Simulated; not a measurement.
# W: a trial structure relaxed, part 3 of 4

The task: take a trial cell of W to zero force and stress.

DFT PBE, scalar-relativistic, plane waves, PAW. The steps go on from the part before.

## Step 4: Relaxation on the finer mesh

The end of the coarse run is made exact in the group found at a tolerance of 0.06 Å and reduced to its primitive cell.

input.yaml reads:

```yaml
crystal:
  lattice:
    - [5.3656043209, 0.0, 0.0]
    - [0.0, 5.3656043209, 0.0]
    - [0.0, 0.0, 4.5874916947]
  atoms:
    - { symbol: W, position: [0.4471137656, 0.7536631015, 0.0] }
    - { symbol: W, position: [0.5528862344, 0.2463368985, 0.0] }
    - { symbol: W, position: [0.7536631015, 0.5528862344, 0.5] }
    - { symbol: W, position: [0.2463368985, 0.4471137656, 0.5] }
    - { symbol: W, position: [0.9471137656, 0.7463368985, 0.0] }
    - { symbol: W, position: [0.0528862344, 0.2536631015, 0.0] }
    - { symbol: W, position: [0.7463368985, 0.0528862344, 0.5] }
    - { symbol: W, position: [0.2536631015, 0.9471137656, 0.5] }
basis:
  ecutwfc: 420
kpoints:
  mp_grid: { grid: [8, 8, 8] }
hamiltonian:
  xc: pbe
scf:
  occupations: { method: gaussian, width: 0.1 }
output:
  forces: true
  stress: true
  eigenvalues: true
relax:
  adjacent_minimum: "off"
  f_tol: 0.01
  max_steps: 80
  cell: { stress_tol: 0.05 }
```

Started as:

```console
dft run input.yaml --threads 1 --pin off --max-ram 2560MiB --backend cpu --events-out ev --progress --plain --runs-dir out
```

What it wrote:

```text
Warning: RAYON_NUM_THREADS=1 ignored (pool sized by the plan → 1); use --threads N
Engine: dft, x86_64-unknown-linux-gnu
Pseudopotentials: kind: paw
Pseudopotential: W, paw, valence charge 14, recommended cutoff 420 eV (normal), W.paw
Functional definition: PBE
  parameter kappa = 0.804
  parameter beta = 0.06672455060314922
  exchange = pbe_x(kappa = kappa, mu = beta*pi^2/3)
  correlation = pbe_c(beta = beta)
Crystal: 8 atoms, lattice volume = 132.073 Å³
Basis set: ecut = 420 eV, 2599 PW (Γ), exchange–correlation on 72×72×64 points (8 copies of the dense FFT grid, shifted against one another)
Bands: 68, of which v1, the nominal top of the filled ones, is band 56 counted from 1 (55 counted from 0)
Symmetry: 16 space group operations
Space group: P42/mbc (ITA 135), of the structure as read, at distance tolerance 5.1e-5 Å
k-points: 75 of 512
Non-local potential: W, projectors of the file, l = 0: 3, l = 1: 2, l = 2: 2, l = 3: 1
PAW form: soft (Blöchl's): semilocal exchange-correlation on the pseudo side does not see the compensation charge
PAW one-centre angular grid: W, 590 points (default); XC on 64 Gauss nodes
Initial density: superposition of atomic densities (neutral atoms: chi_scale 0, normalization atom), corrected by the library's trained network
Initial wavefunctions: pseudopotential atomic-orbital guess
Functional: x = pbe(κ = 0.804, μ = 0.2195149727645171), c = pbe(β = 0.06672455060314922)
SCF iter   1: F=—  HF=-83076.120426 eV  |F-HF|=—  |Δ(HF+E_count)|=         —  Δρ=4.88e-3  dr2=1.04e-2  ethr=1.77e-3  ⟨swp⟩=4.2  Hψ=18777  notcnv=0
preconditioner: auto → Kerker (q_TF=auto, 2.654 Å⁻¹)  [metal: Δε(μ)=0.003 eV  Ē_g=4.859 eV  σ=0.100 eV  W_gap=0.02  n_scr=38 (ndim 8)  ℏωp=22.4 eV  f_vac=0.000  D(μ)=5.03/eV (n_scr^D=38)]
SCF iter   2: F=—  HF=-83076.120148 eV  |F-HF|=—  |Δ(HF+E_count)|=   2.79e-4  Δρ=2.85e-3  dr2=3.73e-3  ethr=9.29e-6  ⟨swp⟩=1.9  Hψ=7818  notcnv=0
SCF iter   3: F=—  HF=-83076.120577 eV  |F-HF|=—  |Δ(HF+E_count)|=   4.30e-4  Δρ=1.96e-4  dr2=2.63e-5  ethr=3.33e-6  ⟨swp⟩=2.5  Hψ=6467  notcnv=0
SCF iter   4: F=—  HF=-83076.120477 eV  |F-HF|=—  |Δ(HF+E_count)|=   1.00e-4  Δρ=3.78e-5  dr2=1.19e-6  ethr=2.35e-8  ⟨swp⟩=2.0  Hψ=6525  notcnv=0
iter 5 did not close the SCF: its close was put off for the readings that it lacked (scf_convergence_deferred on its scf_iter line)
SCF iter   5: F=-83076.120477 eV  HF=-83076.120477 eV  |F-HF|=1.14e-8  |Δ(HF+E_count)|=   2.17e-8  Δρ=8.13e-6  dr2=5.46e-8  ethr=1.06e-9  ⟨swp⟩=2.2  Hψ=6534  notcnv=0
SCF iter   6: F=-83076.120477 eV  HF=-83076.120477 eV  |F-HF|=2.47e-10  |Δ(HF+E_count)|=   2.81e-9  Δρ=1.10e-6  dr2=1.16e-9  ethr=4.87e-11  ⟨swp⟩=7.0  Hψ=18844  notcnv=0
SCF 1 converged in 6 iterations: F = -83076.120477 eV  dr2 = 1.16e-9
relax step   1: F+E_penalty+E_count = -83076.12047687 eV  Δ(F+E_penalty+E_count) = +0.000e0 eV  max|allowed force component| = 1.147e-1 eV/Å  Δτ_max = 0.0000 Å  P = -0.274 GPa  Ω = 132.073 Å³  (6 SCF iters, dr2 threshold 1.00e-7 eV, accepted)
Crystal: 8 atoms, lattice volume = 131.836 Å³
Basis set: ecut = 420 eV, 2575 PW (Γ), exchange–correlation on 72×72×64 points (8 copies of the dense FFT grid, shifted against one another)
Initial density: handed on by an earlier stage of this run
Initial wavefunctions: those handed on with the density
iter 1 solved again at ethr=7.03e-5 eV; its pass at ethr=3.10e-3 eV (dr2=7.87e-2 eV) is discarded
SCF iter   1: F=—  HF=-83076.118508 eV  |F-HF|=—  |Δ(HF+E_count)|=         —  Δρ=1.01e-2  dr2=8.07e-2  ethr=7.03e-5  ⟨swp⟩=1.2  Hψ=23308  notcnv=0
preconditioner: auto → Kerker (q_TF=auto, 2.655 Å⁻¹)  [metal: Δε(μ)=0.004 eV  Ē_g=4.880 eV  σ=0.100 eV  W_gap=0.02  n_scr=38 (ndim 8)  ℏωp=22.4 eV  f_vac=0.000  D(μ)=4.77/eV (n_scr^D=30)]
SCF iter   2: F=—  HF=-83076.107308 eV  |F-HF|=—  |Δ(HF+E_count)|=   1.12e-2  Δρ=5.94e-3  dr2=3.01e-2  ethr=7.03e-5  ⟨swp⟩=1.0  Hψ=5100  notcnv=0
SCF iter   3: F=—  HF=-83076.100761 eV  |F-HF|=—  |Δ(HF+E_count)|=   6.55e-3  Δρ=5.37e-4  dr2=2.10e-4  ethr=2.69e-5  ⟨swp⟩=2.0  Hψ=6816  notcnv=0
SCF iter   4: F=—  HF=-83076.100612 eV  |F-HF|=—  |Δ(HF+E_count)|=   1.50e-4  Δρ=7.46e-5  dr2=3.09e-6  ethr=1.88e-7  ⟨swp⟩=2.3  Hψ=8974  notcnv=0
iter 5 did not close the SCF: its close was put off for the readings that it lacked (scf_convergence_deferred on its scf_iter line)
SCF iter   5: F=-83076.100612 eV  HF=-83076.100612 eV  |F-HF|=3.80e-8  |Δ(HF+E_count)|=   2.05e-7  Δρ=1.33e-5  dr2=1.77e-7  ethr=2.76e-9  ⟨swp⟩=1.4  Hψ=5333  notcnv=0
SCF iter   6: F=-83076.100612 eV  HF=-83076.100612 eV  |F-HF|=1.66e-9  |Δ(HF+E_count)|=   2.18e-8  Δρ=2.22e-6  dr2=5.36e-9  ethr=1.58e-10  ⟨swp⟩=3.9  Hψ=18303  notcnv=0
SCF 2 converged in 6 iterations: F = -83076.100612 eV  dr2 = 5.36e-9
relax step   2: F+E_penalty+E_count = -83076.10061179 eV  Δ(F+E_penalty+E_count) = +1.987e-2 eV  max|allowed force component| = 1.935e-1 eV/Å  Δτ_max = 0.0582 Å  P = +0.438 GPa  Ω = 131.836 Å³  energy of the carried Pulay correction = +1.028e-4 eV  (6 SCF iters, dr2 threshold 8.00e-7 eV, rejected (line search))
Crystal: 8 atoms, lattice volume = 132.030 Å³
Basis set: ecut = 420 eV, 2583 PW (Γ), exchange–correlation on 72×72×64 points (8 copies of the dense FFT grid, shifted against one another)
iter 1 solved again at ethr=2.81e-5 eV; its pass at ethr=3.10e-3 eV (dr2=3.15e-2 eV) is discarded
SCF iter   1: F=—  HF=-83076.140223 eV  |F-HF|=—  |Δ(HF+E_count)|=         —  Δρ=6.18e-3  dr2=3.14e-2  ethr=2.81e-5  ⟨swp⟩=2.3  Hψ=22188  notcnv=0
preconditioner: auto → Kerker (q_TF=auto, 2.654 Å⁻¹)  [metal: Δε(μ)=0.034 eV  Ē_g=4.868 eV  σ=0.100 eV  W_gap=0.19  n_scr=38 (ndim 8)  ℏωp=22.4 eV  f_vac=0.000  D(μ)=4.90/eV (n_scr^D=30)]
SCF iter   2: F=—  HF=-83076.135828 eV  |F-HF|=—  |Δ(HF+E_count)|=   4.39e-3  Δρ=3.62e-3  dr2=1.16e-2  ethr=2.80e-5  ⟨swp⟩=1.0  Hψ=5100  notcnv=0
SCF iter   3: F=—  HF=-83076.133281 eV  |F-HF|=—  |Δ(HF+E_count)|=   2.55e-3  Δρ=3.31e-4  dr2=7.74e-5  ethr=1.04e-5  ⟨swp⟩=2.0  Hψ=6845  notcnv=0
SCF iter   4: F=—  HF=-83076.133147 eV  |F-HF|=—  |Δ(HF+E_count)|=   1.35e-4  Δρ=4.53e-5  dr2=1.18e-6  ethr=6.91e-8  ⟨swp⟩=2.1  Hψ=8769  notcnv=0
SCF iter   5: F=—  HF=-83076.133146 eV  |F-HF|=—  |Δ(HF+E_count)|=   9.07e-7  Δρ=8.08e-6  dr2=6.12e-8  ethr=1.05e-9  ⟨swp⟩=1.7  Hψ=6157  notcnv=0
SCF iter   6: F=—  HF=-83076.133146 eV  |F-HF|=—  |Δ(HF+E_count)|=   5.65e-9  Δρ=1.33e-6  dr2=1.78e-9  ethr=5.47e-11  ⟨swp⟩=2.1  Hψ=7476  notcnv=0
SCF iter   7: F=-83076.133146 eV  HF=-83076.133146 eV  |F-HF|=2.91e-11  |Δ(HF+E_count)|=  1.75e-10  Δρ=2.30e-7  dr2=5.35e-11  ethr=1.00e-12  ⟨swp⟩=6.3  Hψ=21082  notcnv=0
the search or the solves at the SCF's close seem to have found levels that the self-consistency loop had missed (the run counts 1). By its estimate they hold under 1e-12 electrons; where the run keeps them, the occupations were computed again with them
SCF 3 converged in 7 iterations: F = -83076.133146 eV  dr2 = 5.35e-11
relax step   3: F+E_penalty+E_count = -83076.13314562 eV  Δ(F+E_penalty+E_count) = -1.267e-2 eV  max|allowed force component| = 1.843e-2 eV/Å  Δτ_max = 0.0226 Å  P = -0.145 GPa  Ω = 132.030 Å³  energy of the carried Pulay correction = +1.844e-5 eV  (7 SCF iters, accepted)
Crystal: 8 atoms, lattice volume = 131.969 Å³
iter 1 solved again at ethr=8.52e-8 eV; its pass at ethr=3.10e-3 eV (dr2=9.54e-5 eV) is discarded
SCF iter   1: F=—  HF=-83076.133413 eV  |F-HF|=—  |Δ(HF+E_count)|=         —  Δρ=3.45e-4  dr2=9.08e-5  ethr=8.52e-8  ⟨swp⟩=2.3  Hψ=21563  notcnv=0
preconditioner: auto → Kerker (q_TF=auto, 2.655 Å⁻¹)  [metal: Δε(μ)=0.045 eV  Ē_g=4.871 eV  σ=0.100 eV  W_gap=0.25  n_scr=38 (ndim 8)  ℏωp=22.4 eV  f_vac=0.000  D(μ)=4.82/eV (n_scr^D=30)]
SCF iter   2: F=—  HF=-83076.133286 eV  |F-HF|=—  |Δ(HF+E_count)|=   1.27e-4  Δρ=2.02e-4  dr2=3.38e-5  ethr=8.11e-8  ⟨swp⟩=1.0  Hψ=5100  notcnv=0
SCF iter   3: F=—  HF=-83076.133268 eV  |F-HF|=—  |Δ(HF+E_count)|=   1.83e-5  Δρ=1.93e-5  dr2=5.27e-7  ethr=3.02e-8  ⟨swp⟩=2.0  Hψ=6737  notcnv=0
iter 4 did not close the SCF: its close was put off for the readings that it lacked (scf_convergence_deferred on its scf_iter line)
SCF iter   4: F=-83076.133268 eV  HF=-83076.133268 eV  |F-HF|=3.64e-10  |Δ(HF+E_count)|=   1.92e-7  Δρ=4.63e-6  dr2=1.07e-8  ethr=4.71e-10  ⟨swp⟩=2.0  Hψ=6908  notcnv=0
iter 5 did not close the SCF: its close was put off for the readings that it lacked (scf_convergence_deferred on its scf_iter line)
SCF iter   5: F=-83076.133268 eV  HF=-83076.133268 eV  |F-HF|=2.76e-10  |Δ(HF+E_count)|=  7.28e-11  Δρ=8.15e-7  dr2=8.15e-10  ethr=9.53e-12  ⟨swp⟩=2.3  Hψ=8918  notcnv=0
SCF iter   6: F=-83076.133268 eV  HF=-83076.133268 eV  |F-HF|=1.46e-11  |Δ(HF+E_count)|=  1.60e-10  Δρ=1.16e-7  dr2=1.09e-11  ethr=1.00e-12  ⟨swp⟩=1.2  Hψ=12079  notcnv=0
SCF 4 converged in 6 iterations: F = -83076.133268 eV  dr2 = 1.09e-11
relax step   4: F+E_penalty+E_count = -83076.13326766 eV  Δ(F+E_penalty+E_count) = -1.220e-4 eV  max|allowed force component| = 7.412e-3 eV/Å  Δτ_max = 0.0019 Å  P = +0.022 GPa  Ω = 131.969 Å³  energy of the carried Pulay correction = +4.476e-5 eV  (6 SCF iters, dr2 threshold 5.55e-8 eV, accepted)
Initial wavefunctions: pseudopotential atomic-orbital guess (no wavefunctions were taken with the density)
iter 1 solved again at ethr=4.17e-9 eV; its pass at ethr=3.10e-3 eV (dr2=4.67e-6 eV) is discarded
SCF iter   1: F=—  HF=-83076.133372 eV  |F-HF|=—  |Δ(HF+E_count)|=         —  Δρ=3.69e-5  dr2=5.68e-8  ethr=4.17e-9  ⟨swp⟩=4.5  Hψ=34917  notcnv=0
preconditioner: auto → Kerker (q_TF=auto, 2.655 Å⁻¹)  [metal: Δε(μ)=0.046 eV  Ē_g=4.871 eV  σ=0.100 eV  W_gap=0.25  n_scr=38 (ndim 8)  ℏωp=22.4 eV  f_vac=0.000  D(μ)=4.82/eV (n_scr^D=30)]
SCF iter   2: F=—  HF=-83076.133246 eV  |F-HF|=—  |Δ(HF+E_count)|=   1.25e-4  Δρ=1.88e-5  dr2=1.50e-8  ethr=5.07e-11  ⟨swp⟩=2.8  Hψ=9442  notcnv=0
SCF iter   3: F=—  HF=-83076.133247 eV  |F-HF|=—  |Δ(HF+E_count)|=   7.08e-7  Δρ=5.11e-7  dr2=8.46e-11  ethr=1.34e-11  ⟨swp⟩=2.0  Hψ=7679  notcnv=0
iter 4 did not close the SCF: its close was put off for the readings that it lacked (scf_convergence_deferred on its scf_iter line)
SCF iter   4: F=-83076.133247 eV  HF=-83076.133247 eV  |F-HF|=4.37e-11  |Δ(HF+E_count)|=  1.46e-11  Δρ=2.23e-7  dr2=1.59e-11  ethr=1.00e-12  ⟨swp⟩=1.0  Hψ=5100  notcnv=0
iter 5 did not close the SCF: its close was put off for the readings that it lacked (scf_convergence_deferred on its scf_iter line)
SCF iter   5: F=-83076.133247 eV  HF=-83076.133247 eV  |F-HF|=1.46e-11  |Δ(HF+E_count)|=  1.46e-11  Δρ=2.22e-8  dr2=2.09e-13  ethr=1.00e-12  ⟨swp⟩=1.0  Hψ=5100  notcnv=0
iter 6 did not close the SCF: its close was put off for the readings that it lacked (scf_convergence_deferred on its scf_iter line)
SCF iter   6: F=-83076.133247 eV  HF=-83076.133247 eV  |F-HF|=7.28e-11  |Δ(HF+E_count)|=  8.73e-11  Δρ=4.23e-9  dr2=9.27e-15  ethr=1.00e-12  ⟨swp⟩=1.0  Hψ=5100  notcnv=0
iter 7 did not close the SCF: its close was put off for the readings that it lacked (scf_convergence_deferred on its scf_iter line)
SCF iter   7: F=-83076.133247 eV  HF=-83076.133247 eV  |F-HF|=1.46e-11  |Δ(HF+E_count)|=  8.73e-11  Δρ=9.69e-10  dr2=4.01e-16  ethr=1.00e-12  ⟨swp⟩=1.0  Hψ=5100  notcnv=0
SCF iter   8: F=-83076.133247 eV  HF=-83076.133247 eV  |F-HF|=2.91e-11  |Δ(HF+E_count)|=  1.46e-11  Δρ=2.45e-10  dr2=2.08e-17  ethr=1.00e-12  ⟨swp⟩=1.2  Hψ=10579  notcnv=0
SCF 5 converged in 8 iterations: F = -83076.133247 eV  dr2 = 2.08e-17
relax step   5: F+E_penalty+E_count = -83076.13324710 eV  Δ(F+E_penalty+E_count) = +2.056e-5 eV  max|allowed force component| = 7.409e-3 eV/Å  Δτ_max = 0.0000 Å  P = +0.022 GPa  Ω = 131.969 Å³  stress off target by 4.32e-2 GPa  SCF on the basis re-selected at this cell (its energy is not comparable with the rows above)  (8 SCF iters)
basis re-selected at this cell: Δ(F+E_penalty+E_count) = +2.056e-5 eV, ΔP = +0.000 GPa vs the last step (what re-selecting the basis moved, of the pressure what is left beyond the Pulay correction that the steps carried, after the strain that the cell walked since its last selection, with what the two solves' SCF thresholds leave and, on support functions, any second-order correction that the steps lacked; it is no measure of the basis error at this ecutwfc). This SCF's stress stands 4.32e-2 GPa from its target on what of the cell is left free (relax.cell.stress_tol is 5.00e-2 GPa) and its largest allowed force component is 7.41e-3 eV/Å (relax.f_tol is 1.00e-2 eV/Å): within both
SCF converged after 8 iterations
Free energy (F): -83076.133247 eV
Harris-Foulkes:  -83076.133247 eV  (|F-HF|=2.91e-11)
Internal energy: -83076.109169 eV  (E = F + TS)
E sigma→0 (E₀):  -83076.121208 eV
Entropy (-TS):   -0.024078 eV (-3.010 meV/atom)
Fermi energy:    21.481044 eV
--- Per-component energies (eV) ---
  E_band       = -756.193629
  E_kinetic    = 3593.720329
  E_local      = -5071.512812  (includes V_loc(G=0)·N_el)
  E_nonlocal   = 5.498738
  E_hartree    = 1810.888842
  E_xc         = -2132.418627
  E_vxc        = -1906.274468  (∫ρ·V_xc dr)
  E_paw        = -68499.701637  (= ΣΔE_a)
  E_vpaw       = -999.402617  (= ΣTr[D̂ρ^β])
  E_aug_tail   = -0.000483  (compensation charges beyond the density's cutoff)
  E_ewald      = -12782.583520
  E_smearing   = -0.024078  (= −TS)
  E_closure    = -0.000000  (closes the sum)
  Σ components = -83076.133247   (vs F -83076.133247, Δ=0.00e0)
--- Forces (eV/Å), atoms counted from 1 ---
  atom   1  W      0.00166616    -0.00740927     0.00000000
  atom   2  W     -0.00166616     0.00740927     0.00000000
  atom   3  W     -0.00740927    -0.00166616     0.00000000
  atom   4  W      0.00740927     0.00166616     0.00000000
  atom   5  W      0.00166616     0.00740927     0.00000000
  atom   6  W     -0.00166616    -0.00740927     0.00000000
  atom   7  W      0.00740927    -0.00166616     0.00000000
  atom   8  W     -0.00740927     0.00166616     0.00000000
  max |Σ_I F_I| component: 7.20e-17 eV/Å
--- Stress (GPa, compression-positive) ---
        0.043231       0.000000       0.000000
        0.000000       0.043231       0.000000
        0.000000       0.000000      -0.019796
  P = ⅓ Tr σ = 0.0222 GPa (0.222 kbar)
--- Band table (eV; the first three rows and the last of 75) ---
  k-point 0: bands = ["-52.4869", "-52.3844", "-52.3844", "-52.3828", "-52.3728", "-52.3334", "-52.2879", "-52.2879", "-17.3119", "-17.2683", "-17.2228", "-17.2228", "-17.1435", "-17.1117", "-17.1105", "-16.9689", "-16.8663", "-16.8663", "-16.7878", "-16.7831", "-16.4248", "-16.3171", "-16.3171", "-16.2737", "-16.2737", "-16.1857", "-16.1857", "-16.1791", "-16.1246", "-16.0661", "-16.0655", "-16.0655", "12.2371", "15.5963", "16.1572", "16.1572", "16.4696", "16.9849", "16.9849", "17.3525", "17.7327", "17.8007", "17.8221", "18.2311", "18.2740", "18.2740", "18.8526", "19.1214", "19.1214", "19.3875", "19.4187", "19.9805", "19.9928", "21.2462", "21.6367", "21.8852", "21.8852", "21.9493", "23.6672", "23.7625", "23.7625", "23.7765", "23.7765", "24.0222", "24.1289", "24.6347", "24.6538", "24.6538"]
  k-point 1: bands = ["-52.4830", "-52.3867", "-52.3830", "-52.3830", "-52.3713", "-52.3349", "-52.2893", "-52.2893", "-17.3001", "-17.2503", "-17.2503", "-17.2320", "-17.1666", "-17.1549", "-17.0991", "-16.9906", "-16.8270", "-16.8270", "-16.7988", "-16.7169", "-16.4110", "-16.3519", "-16.3519", "-16.2586", "-16.2586", "-16.2379", "-16.1739", "-16.1739", "-16.1070", "-16.0683", "-16.0683", "-16.0671", "12.4116", "15.5846", "16.2698", "16.2698", "16.5354", "16.6350", "16.6350", "17.1491", "17.3832", "17.4918", "17.7808", "18.4364", "18.4364", "18.7764", "19.1834", "19.3224", "19.4524", "19.4524", "19.6479", "19.9408", "20.3333", "21.0030", "21.3520", "21.7543", "21.9658", "21.9658", "23.1613", "23.1613", "23.3317", "23.8061", "24.0066", "24.0066", "24.0688", "24.2393", "24.5522", "24.5522"]
  k-point 2: bands = ["-52.4718", "-52.3981", "-52.3795", "-52.3795", "-52.3670", "-52.3391", "-52.2929", "-52.2929", "-17.3023", "-17.3023", "-17.2674", "-17.2305", "-17.2179", "-17.1294", "-17.0668", "-17.0326", "-16.8285", "-16.7419", "-16.7419", "-16.5966", "-16.4120", "-16.4120", "-16.3859", "-16.3684", "-16.2413", "-16.2413", "-16.1554", "-16.1554", "-16.0924", "-16.0747", "-16.0747", "-16.0697", "12.9121", "15.4982", "16.0963", "16.0963", "16.4126", "16.4768", "16.5963", "16.5963", "17.2267", "17.8646", "17.9189", "18.5215", "18.5215", "18.9600", "19.0896", "19.4692", "19.8245", "20.2820", "20.2820", "20.3569", "20.4001", "20.5621", "21.2527", "21.4983", "21.7832", "21.7832", "22.2068", "22.8573", "22.8573", "23.5459", "23.6876", "23.6876", "24.2136", "24.2258", "24.4884", "24.5511"]
  k-point 74: bands = ["-52.3692", "-52.3692", "-52.3692", "-52.3692", "-52.3615", "-52.3615", "-52.3615", "-52.3615", "-16.9554", "-16.9554", "-16.9554", "-16.9554", "-16.9244", "-16.9244", "-16.9244", "-16.9244", "-16.7090", "-16.7090", "-16.7090", "-16.7090", "-16.5347", "-16.5347", "-16.5347", "-16.5347", "-16.3873", "-16.3873", "-16.3873", "-16.3873", "-16.3277", "-16.3277", "-16.3277", "-16.3277", "16.7661", "16.7661", "16.7661", "16.7661", "16.8371", "16.8371", "16.8371", "16.8371", "18.6363", "18.6363", "18.6363", "18.6363", "18.7302", "18.7302", "18.7302", "18.7302", "19.6706", "19.6706", "19.6706", "19.6706", "19.7084", "19.7084", "19.7084", "19.7084", "22.5877", "22.5877", "22.5877", "22.5877", "23.0921", "23.0921", "23.0921", "23.0921", "23.3488", "23.3488", "23.3488", "23.3488"]
--- Relaxed structure (4 steps of the walk, 3 accepted, 1 SCFs on fresh bases) ---
  F+E_penalty+E_count = -83076.13324710 eV   max|allowed force component| = 7.409e-3 eV/Å   (the final SCF, on the basis selected at the relaxed cell)
  cell:  # Å, volume = 131.9693 Å³
    - [5.353085746444234, -1.9023607609414019e-34, 0.0]
    - [-1.9023607609414019e-34, 5.353085746444234, 0.0]
    - [0.0, 0.0, 4.605371420923188]
  atoms:
    - { symbol: W, position: [0.44272070480576564, 0.7527987894096483, 0.0] }
    - { symbol: W, position: [0.5572792951942342, 0.2472012105903516, 0.0] }
    - { symbol: W, position: [0.7527987894096483, 0.5572792951942342, 0.49999999999999994] }
    - { symbol: W, position: [0.2472012105903516, 0.44272070480576564, 0.49999999999999994] }
    - { symbol: W, position: [0.9427207048057658, 0.7472012105903515, 0.0] }
    - { symbol: W, position: [0.05727929519423429, 0.25279878940964834, 0.0] }
    - { symbol: W, position: [0.7472012105903515, 0.05727929519423429, 0.49999999999999994] }
    - { symbol: W, position: [0.25279878940964834, 0.9427207048057658, 0.49999999999999994] }
```

It took 3.2 min on 1 thread of Intel Xeon at 2.70GHz, shared host; peak memory 0.74 GiB.

Relaxation path:

| step | E - E(step 1) (eV/cell) | largest force component (eV/Å) | pressure (GPa) | volume (Å³) |
| --- | --- | --- | --- | --- |
| 1 | 0.0000 | 0.1147 | -0.27 | 132.07 |
| 2 | 0.0199 | 0.1935 | 0.44 | 131.84 |
| 3 | -0.0127 | 0.0184 | -0.15 | 132.03 |
| 4 | -0.0128 | 0.0074 | 0.02 | 131.97 |
| 5 | -0.0128 | 0.0074 | 0.02 | 131.97 |

Step 1 is the start. Step 5 repeats the geometry before it on a plane-wave basis chosen anew for that cell, so its energy need not be comparable with the rows above. Step 2 was tried and not accepted.

|  | before | after | change |
| --- | --- | --- | --- |
| a (Å) | 5.366 | 5.353 | -0.2 % |
| b (Å) | 5.366 | 5.353 | -0.2 % |
| c (Å) | 4.587 | 4.605 | +0.4 % |
| volume (Å³/atom) | 16.51 | 16.50 | -0.1 % |
| shortest distance (Å) | 2.683 | 2.677 | -0.2 % |
| space group (0.01 Å) | P4_2/mbc | P4_2/mbc | same |

The run keeps the 16 symmetry operations of the start, so it could not have lowered the symmetry.

(Continued in part 4 of 4.)
